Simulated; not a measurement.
# MnSn2: properties at the relaxed cell, part 2 of 3

The task, for MnSn2: relax it again with other functionals.

DFT PBE, scalar-relativistic, plane waves, PAW. The steps go on from the part before. Steps at another level of theory say so in their titles or inputs.

## (3) Relaxing with PBE+D3(BJ)

The input, input.yaml:

```yaml
crystal:
  lattice:
    - [-3.3221551052, 3.3221551052, 2.706411884]
    - [3.3221551052, -3.3221551052, 2.706411884]
    - [3.3221551052, 3.3221551052, -2.706411884]
  atoms:
    - { symbol: Mn, position: [0.75, 0.75, 0.0], spin: 2.73 }
    - { symbol: Mn, position: [0.25, 0.25, 0.0], spin: 2.73 }
    - { symbol: Sn, position: [0.164970354, 0.664970354, 0.8299407079] }
    - { symbol: Sn, position: [0.664970354, 0.835029646, 0.5] }
    - { symbol: Sn, position: [0.835029646, 0.335029646, 0.1700592921] }
    - { symbol: Sn, position: [0.335029646, 0.164970354, 0.5] }
basis:
  ecutwfc: 420
kpoints:
  mp_grid: { grid: [8, 8, 8] }
hamiltonian:
  xc: pbe
  dispersion: d3bj
scf:
  occupations: { method: gaussian, width: 0.1 }
output:
  forces: true
  stress: true
  eigenvalues: true
  populations: true
magnetization:
  spin_polarized: true
relax:
  adjacent_minimum: "off"
  f_tol: 0.005
  max_steps: 50
  cell: { stress_tol: 0.05 }
```

On the command line:

```console
$ dft run input.yaml --threads 1 --pin off --max-ram 2560MiB --backend cpu --events-out ev --progress --plain --runs-dir out
```

The log of the run:

```text
Warning: RAYON_NUM_THREADS=1 ignored (pool sized by the plan → 1); use --threads N
Engine: dft, aarch64-unknown-linux-gnu
Pseudopotentials: kind: paw
Pseudopotential: Mn, paw, valence charge 15, recommended cutoff 420 eV (normal), Mn.paw
Pseudopotential: Sn, paw, valence charge 14, recommended cutoff 420 eV (normal), Sn.paw
Functional definition: PBE
  parameter kappa = 0.804
  parameter beta = 0.06672455060314922
  exchange = pbe_x(kappa = kappa, mu = beta*pi^2/3)
  correlation = pbe_c(beta = beta)
Crystal: 6 atoms, lattice volume = 119.480 Å³
Basis set: ecut = 420 eV, 2345 PW (Γ), exchange–correlation on 80×80×80 points (8 copies of the dense FFT grid, shifted against one another)
Bands: 55, of which v1, the nominal top of the filled ones, is band 43 counted from 1 (42 counted from 0)
Symmetry: 16 space group operations
Space group: I4/mcm (ITA 140), of the structure as read, at distance tolerance 4.9e-5 Å
Magnetic group: BNS 140.541 (UNI 1201), of the structure as read, at distance tolerance 4.9e-5 Å
k-points: 59 of 512
Non-local potential: Mn, projectors of the file, l = 0: 3, l = 1: 2, l = 2: 3, l = 3: 1
Non-local potential: Sn, projectors of the file, l = 0: 2, l = 1: 2, l = 2: 2, l = 3: 2
PAW form: soft (Blöchl's): semilocal exchange-correlation on the pseudo side does not see the compensation charge
PAW one-centre angular grid: Mn, 590 points (default); XC on 64 Gauss nodes
PAW one-centre angular grid: Sn, 590 points (default); XC on 64 Gauss nodes
Initial density: superposition of atomic densities (chi_scale 0.1, normalization cell)
Starting moments: Σ|m| = 5.46 μB on 2 of 6 sites
Initial wavefunctions: pseudopotential atomic-orbital guess
Functional: x = pbe(κ = 0.804, μ = 0.2195149727645171), c = pbe(β = 0.06672455060314922)
iter 1 solved again at ethr=2.73e-3 eV; its pass at ethr=3.10e-3 eV (dr2=2.35e0 eV) is discarded
SCF iter   1: F=—  HF=-31895.192532 eV  |F-HF|=—  |Δ(HF+E_count)|=         —  Δρ=1.84e-2 (↑1.50e-2 ↓1.84e-2)  dr2=2.36e0  dr2_m=9.73e-2  M=4.738 μB ∫|m|=5.710 μB  β_m=0.30  ethr=2.73e-3  ⟨swp⟩=1.1  Hψ=32968  notcnv=0
Mixer restart at iter 1: flushing history
preconditioner: auto → Kerker (q_TF=auto, 2.583 Å⁻¹)  [metal: Δε(μ)=0.007 eV  Ē_g=16.328 eV  σ=0.100 eV  W_gap=0.04  n_scr=34 (ndim 8)  ℏωp=28.4 eV  f_vac=0.000  D(μ)=2.89/eV (n_scr^D=16)]
spin=Collinear: Kerker preconditioning applied to the charge; magnetization (m = ρ↑ − ρ↓) channel mixes plain (no charge-response kernel on spin).
SCF iter   2: F=—  HF=-31895.805640 eV  |F-HF|=—  |Δ(HF+E_count)|=   6.13e-1  Δρ=1.53e-2 (↑1.50e-2 ↓1.53e-2)  dr2=2.43e0  dr2_m=5.69e-2  M=4.722 μB ∫|m|=5.742 μB  β_m=0.65  ethr=2.73e-3  ⟨swp⟩=2.0  Hψ=7833  notcnv=0
SCF iter   3: F=—  HF=-31896.830684 eV  |F-HF|=—  |Δ(HF+E_count)|=    1.03e0  Δρ=1.19e-2 (↑1.09e-2 ↓1.19e-2)  dr2=1.83e0  dr2_m=1.12e-2  M=4.646 μB ∫|m|=5.741 μB  β_m=0.82  ethr=2.73e-3  ⟨swp⟩=2.3  Hψ=8300  notcnv=0  defer=112
SCF iter   4: F=—  HF=-31896.701284 eV  |F-HF|=—  |Δ(HF+E_count)|=   1.29e-1  Δρ=2.12e-3 (↑1.92e-3 ↓2.12e-3)  dr2=6.74e-2  dr2_m=5.61e-4  M=4.484 μB ∫|m|=5.678 μB  β_m=0.84  ethr=2.12e-3  ⟨swp⟩=2.8  Hψ=9836  notcnv=0  defer=521
SCF iter   5: F=—  HF=-31896.758590 eV  |F-HF|=—  |Δ(HF+E_count)|=         —  Δρ=8.42e-3 (↑8.42e-3 ↓5.10e-3)  dr2=2.17e-1  dr2_m=3.25e-3  M=4.426 μB ∫|m|=5.625 μB  β_m=0.84  ethr=7.84e-5  ⟨swp⟩=2.1  Hψ=9515  notcnv=0  defer=517
Mixer restart at iter 5: flushing history
SCF iter   6: F=—  HF=-31896.842489 eV  |F-HF|=—  |Δ(HF+E_count)|=   8.39e-2  Δρ=1.11e-2 (↑1.11e-2 ↓2.18e-3)  dr2=7.99e-2  dr2_m=3.48e-2  M=4.583 μB ∫|m|=5.820 μB  β_m=0.58  ethr=7.84e-5  ⟨swp⟩=2.6  Hψ=12818  notcnv=0  defer=516
SCF iter   7: F=—  HF=-31896.799904 eV  |F-HF|=—  |Δ(HF+E_count)|=   4.26e-2  Δρ=1.94e-3 (↑1.04e-3 ↓1.94e-3)  dr2=1.03e-2  dr2_m=1.65e-3  M=4.516 μB ∫|m|=5.740 μB  β_m=0.83  ethr=7.84e-5  ⟨swp⟩=2.0  Hψ=13182  notcnv=0  defer=517
SCF iter   8: F=—  HF=-31896.796754 eV  |F-HF|=—  |Δ(HF+E_count)|=   3.15e-3  Δρ=2.17e-3 (↑2.17e-3 ↓1.03e-3)  dr2=9.46e-3  dr2_m=3.66e-4  M=4.545 μB ∫|m|=5.782 μB  β_m=0.91  ethr=1.20e-5  ⟨swp⟩=2.1  Hψ=10123  notcnv=0  defer=518
SCF iter   9: F=—  HF=-31896.798084 eV  |F-HF|=—  |Δ(HF+E_count)|=   1.33e-3  Δρ=4.38e-4 (↑4.38e-4 ↓2.21e-4)  dr2=3.60e-4  dr2_m=1.37e-5  M=4.527 μB ∫|m|=5.758 μB  β_m=0.96  ethr=1.10e-5  ⟨swp⟩=2.0  Hψ=8136  notcnv=0  defer=518
SCF iter  10: F=—  HF=-31896.798261 eV  |F-HF|=—  |Δ(HF+E_count)|=   1.77e-4  Δρ=1.26e-4 (↑1.26e-4 ↓7.55e-5)  dr2=3.90e-5  dr2_m=7.49e-7  M=4.523 μB ∫|m|=5.753 μB  β_m=0.90  ethr=4.18e-7  ⟨swp⟩=2.0  Hψ=8029  notcnv=0  defer=518
SCF iter  11: F=—  HF=-31896.798273 eV  |F-HF|=—  |Δ(HF+E_count)|=   1.19e-5  Δρ=2.55e-5 (↑2.55e-5 ↓1.44e-5)  dr2=1.55e-6  dr2_m=5.72e-8  M=4.521 μB ∫|m|=5.751 μB  β_m=0.95  ethr=4.53e-8  ⟨swp⟩=2.0  Hψ=7646  notcnv=0  defer=518
SCF iter  12: F=—  HF=-31896.798273 eV  |F-HF|=—  |Δ(HF+E_count)|=   3.83e-7  Δρ=4.98e-6 (↑4.98e-6 ↓2.39e-6)  dr2=7.38e-8  dr2_m=2.58e-9  M=4.521 μB ∫|m|=5.751 μB  β_m=0.98  ethr=1.80e-9  ⟨swp⟩=2.1  Hψ=9239  notcnv=0  defer=518
SCF iter  13: F=-31896.798273 eV  HF=-31896.798273 eV  |F-HF|=3.42e-8  |Δ(HF+E_count)|=  4.73e-10  Δρ=2.49e-6 (↑2.49e-6 ↓2.29e-6)  dr2=3.57e-8  dr2_m=3.34e-11  M=4.521 μB ∫|m|=5.751 μB  ethr=8.58e-11  ⟨swp⟩=9.1  Hψ=27418  notcnv=0
SCF 1 converged in 13 iterations: F = -31896.798273 eV  dr2 = 3.57e-8
relax step   1: F+E_penalty+E_count = -31896.79827336 eV  Δ(F+E_penalty+E_count) = +0.000e0 eV  max|allowed force component| = 8.401e-4 eV/Å  Δτ_max = 0.0000 Å  P = -3.335 GPa  Ω = 119.480 Å³  (13 SCF iters, dr2 threshold 1.00e-7 eV, accepted)
[... 19 lines left out ...]
relax step   2: F+E_penalty+E_count = -31896.81742620 eV  Δ(F+E_penalty+E_count) = -1.915e-2 eV  max|allowed force component| = 1.963e-1 eV/Å  Δτ_max = 0.0395 Å  P = +2.900 GPa  Ω = 110.649 Å³  energy of the carried Pulay correction = +3.157e-3 eV  (9 SCF iters, dr2 threshold 6.00e-7 eV, accepted)
[... 16 lines left out ...]
relax step   3: F+E_penalty+E_count = -31896.85962951 eV  Δ(F+E_penalty+E_count) = -4.220e-2 eV  max|allowed force component| = 3.682e-2 eV/Å  Δτ_max = 0.0374 Å  P = -0.403 GPa  Ω = 114.662 Å³  energy of the carried Pulay correction = +1.692e-3 eV  (9 SCF iters, dr2 threshold 6.00e-7 eV, accepted)
[... 14 lines left out ...]
relax step   4: F+E_penalty+E_count = -31896.86131449 eV  Δ(F+E_penalty+E_count) = -1.685e-3 eV  max|allowed force component| = 6.323e-3 eV/Å  Δτ_max = 0.0080 Å  P = +0.006 GPa  Ω = 114.056 Å³  energy of the carried Pulay correction = +1.910e-3 eV  (9 SCF iters, dr2 threshold 4.69e-7 eV, accepted)
[... 11 lines left out ...]
relax step   5: F+E_penalty+E_count = -31896.86132638 eV  Δ(F+E_penalty+E_count) = -1.189e-5 eV  max|allowed force component| = 2.564e-4 eV/Å  Δτ_max = 0.0010 Å  P = -0.001 GPa  Ω = 114.073 Å³  energy of the carried Pulay correction = +1.904e-3 eV  (6 SCF iters, dr2 threshold 2.50e-9 eV, accepted)
[... 15 lines left out ...]
relax step   6: F+E_penalty+E_count = -31896.85935193 eV  Δ(F+E_penalty+E_count) = +1.974e-3 eV  max|allowed force component| = 1.674e-4 eV/Å  Δτ_max = 0.0000 Å  P = +0.003 GPa  Ω = 114.073 Å³  stress off target by 8.05e-3 GPa  SCF on the basis re-selected at this cell (its energy is not comparable with the rows above)  (10 SCF iters)
basis re-selected at this cell: Δ(F+E_penalty+E_count) = +1.974e-3 eV, ΔP = +0.004 GPa vs the last step (what re-selecting the basis moved, of the pressure what is left beyond the Pulay correction that the steps carried, after the strain that the cell walked since its last selection, with what the two solves' SCF thresholds leave and, on support functions, any second-order correction that the steps lacked; it is no measure of the basis error at this ecutwfc). The dense FFT grid was sized anew with the basis: this SCF ran on 36×36×36 points, the steps before it on 40×40×40, so part of this shift can come from that change (see relax.cell in the input reference). This SCF's stress stands 8.05e-3 GPa from its target on what of the cell is left free (relax.cell.stress_tol is 5.00e-2 GPa) and its largest allowed force component is 1.67e-4 eV/Å (relax.f_tol is 5.00e-3 eV/Å): within both
SCF converged after 10 iterations
Magnetization: 4.1879 μB (45.0939 up, 40.9061 down)
Absolute magnetization: 5.3208 μB (∫|ρ↑−ρ↓|, with the PAW one-centre terms)
Spin contamination: 0.3123 ħ² per cell (⟨S²⟩ above its minimum at these occupations)
Per-site moments (μB) at R_I (Å): [(2.284503481301499, 1.1004060749816789), (2.284503481301499, 1.1004060749816789), (-0.0671611915629114, 1.1488650991088016), (-0.06716119156291221, 1.1488650991088014), (-0.06716119156291148, 1.1488650991088016), (-0.06716119156291216, 1.1488650991088019)]
Free energy (F): -31896.859352 eV
Harris-Foulkes:  -31896.859352 eV  (|F-HF|=4.37e-11)
Internal energy: -31896.844734 eV  (E = F + TS)
E sigma→0 (E₀):  -31896.852043 eV
Entropy (-TS):   -0.014618 eV (-2.436 meV/atom)
Fermi energy:    14.661091 eV
--- Per-component energies (eV) ---
  E_band       = -592.277404
  E_kinetic    = 1369.152378
  E_local      = -6961.713098  (includes V_loc(G=0)·N_el)
  E_nonlocal   = 360.469727
  E_hartree    = 3678.418336
  E_xc         = -1759.976127
  E_vxc        = -679.274365  (∫ρ·V_xc dr)
  E_paw        = -19157.032273  (= ΣΔE_a)
  E_vpaw       = -2037.748150  (= ΣTr[D̂ρ^β])
  E_aug_tail   = -0.000021  (compensation charges beyond the density's cutoff)
  E_ewald      = -9423.633031
  E_disp       = -2.530625  (pairwise vdW)
  E_smearing   = -0.014618  (= −TS)
  E_closure    = 0.000000  (closes the sum)
  Σ components = -31896.859352   (vs F -31896.859352, Δ=0.00e0)
--- Forces (eV/Å), atoms counted from 1 ---
  atom   1  Mn     0.00000000    -0.00000000     0.00000000
  atom   2  Mn    -0.00000000    -0.00000000     0.00000000
  atom   3  Sn     0.00016738     0.00016738    -0.00000000
  atom   4  Sn    -0.00016738     0.00016738     0.00000000
  atom   5  Sn    -0.00016738    -0.00016738     0.00000000
  atom   6  Sn     0.00016738    -0.00016738     0.00000000
  max |Σ_I F_I| component: 2.43e-17 eV/Å
--- Stress (GPa, compression-positive) ---
        0.008048      -0.000000      -0.000000
       -0.000000       0.008048      -0.000000
       -0.000000       0.000000      -0.005632
  P = ⅓ Tr σ = 0.0035 GPa (0.035 kbar)
--- Band table (eV; the first three rows and the last of 118) ---
  k-point 0 ↑: bands = ["-65.3927", "-65.3723", "-34.2193", "-34.2193", "-34.1994", "-34.1994", "-34.1403", "-33.9495", "-6.8408", "-6.8260", "-6.8109", "-6.8109", "-6.8093", "-6.7998", "-6.7944", "-6.7944", "-6.7544", "-6.7217", "-6.6935", "-6.6655", "-6.6655", "-6.6631", "-6.6631", "-6.6625", "-6.6415", "-6.5954", "-6.5867", "-6.5867", "2.8627", "8.0852", "9.3147", "9.3147", "10.9918", "10.9918", "11.5179", "11.7311", "11.9904", "12.1434", "12.3657", "12.3657", "12.9533", "13.0062", "13.1910", "13.6013", "13.7852", "13.7852", "14.8562", "14.9030", "14.9030", "15.1523", "18.1385", "19.0436", "19.0436", "19.5139", "20.0347"]
[... 3 lines left out ...]
--- Relaxed structure (5 steps of the walk, 5 accepted, 1 SCFs on fresh bases) ---
  F+E_penalty+E_count = -31896.85935193 eV   max|allowed force component| = 1.674e-4 eV/Å   (the final SCF, on the basis selected at the relaxed cell)
  cell:  # Å, volume = 114.0734 Å³
    - [-3.2696229488963477, 3.2696229488963477, 2.667651090864676]
    - [3.2696229488963477, -3.2696229488963477, 2.667651090864676]
    - [3.2696229488963477, 3.2696229488963477, -2.667651090864676]
  atoms:
    - { symbol: Mn, position: [0.7499999999999999, 0.7499999999999999, 1.7405603903136462e-19] }
    - { symbol: Mn, position: [0.24999999999999997, 0.24999999999999997, 1.7405603903136455e-19] }
    - { symbol: Sn, position: [0.16399347738174966, 0.6639934773817496, 0.8279869547634993] }
    - { symbol: Sn, position: [0.6639934773817497, 0.8360065226182503, 0.49999999999999994] }
    - { symbol: Sn, position: [0.8360065226182503, 0.33600652261825026, 0.17201304523650054] }
    - { symbol: Sn, position: [0.3360065226182503, 0.16399347738174974, 0.5] }
--- Löwdin populations: 6 sites ---
  site symbol       q [e]    m [muB]
     0     Mn     14.5795     2.4216
     1     Mn     14.5795     2.4216
     2     Sn     14.1129    -0.1620
     3     Sn     14.1129    -0.1620
     4     Sn     14.1129    -0.1620
     5     Sn     14.1129    -0.1620
  spilling = 0.004528 (of n_electrons = 86.000000)
```

It took 6.1 min on 1 thread of Arm Neoverse V1, shared host; peak memory 0.83 GiB.

Step by step:

| step | energy from step 1 (eV/cell) | largest force component (eV/Å) | pressure (GPa) | volume (Å³) |
| --- | --- | --- | --- | --- |
| 1 | 0.0000 | 0.0008 | -3.34 | 119.48 |
| 2 | -0.0192 | 0.1963 | 2.90 | 110.65 |
| 3 | -0.0614 | 0.0368 | -0.40 | 114.66 |
| 4 | -0.0630 | 0.0063 | 0.01 | 114.06 |
| 5 | -0.0631 | 0.0003 | 0.00 | 114.07 |
| 6 | -0.0611 | 0.0002 | 0.00 | 114.07 |

Step 1 is the start. Step 6 repeats the geometry before it on a plane-wave basis chosen anew for that cell, so its energy need not be comparable with the rows above.

Lengths and angles in the start's conventional setting:

|  | before | after | change |
| --- | --- | --- | --- |
| a (Å) | 6.644 | 6.539 | -1.6 % |
| b (Å) | 6.644 | 6.539 | -1.6 % |
| c (Å) | 5.413 | 5.335 | -1.4 % |
| volume (Å³/atom) | 19.91 | 19.01 | -4.5 % |
| shortest distance (Å) | 2.706 | 2.668 | -1.4 % |
| space group (0.01 Å) | I4/mcm | I4/mcm | same |

The run keeps the 16 symmetry operations of the start, so it could not have lowered the symmetry.

By site:

| atom | moment in the atom's sphere (μB) | Löwdin electrons |
| --- | --- | --- |
| Mn1 | 2.28 | 14.58 |
| Mn2 | 2.28 | 14.58 |
| Sn3 | -0.07 | 14.11 |
| Sn4 | -0.07 | 14.11 |
| Sn5 | -0.07 | 14.11 |
| Sn6 | -0.07 | 14.11 |

The Löwdin counts miss 0.39 of the 86 electrons, which the atomic orbitals do not span, so they are no charges.

(Part 2 of 3 ends here.)
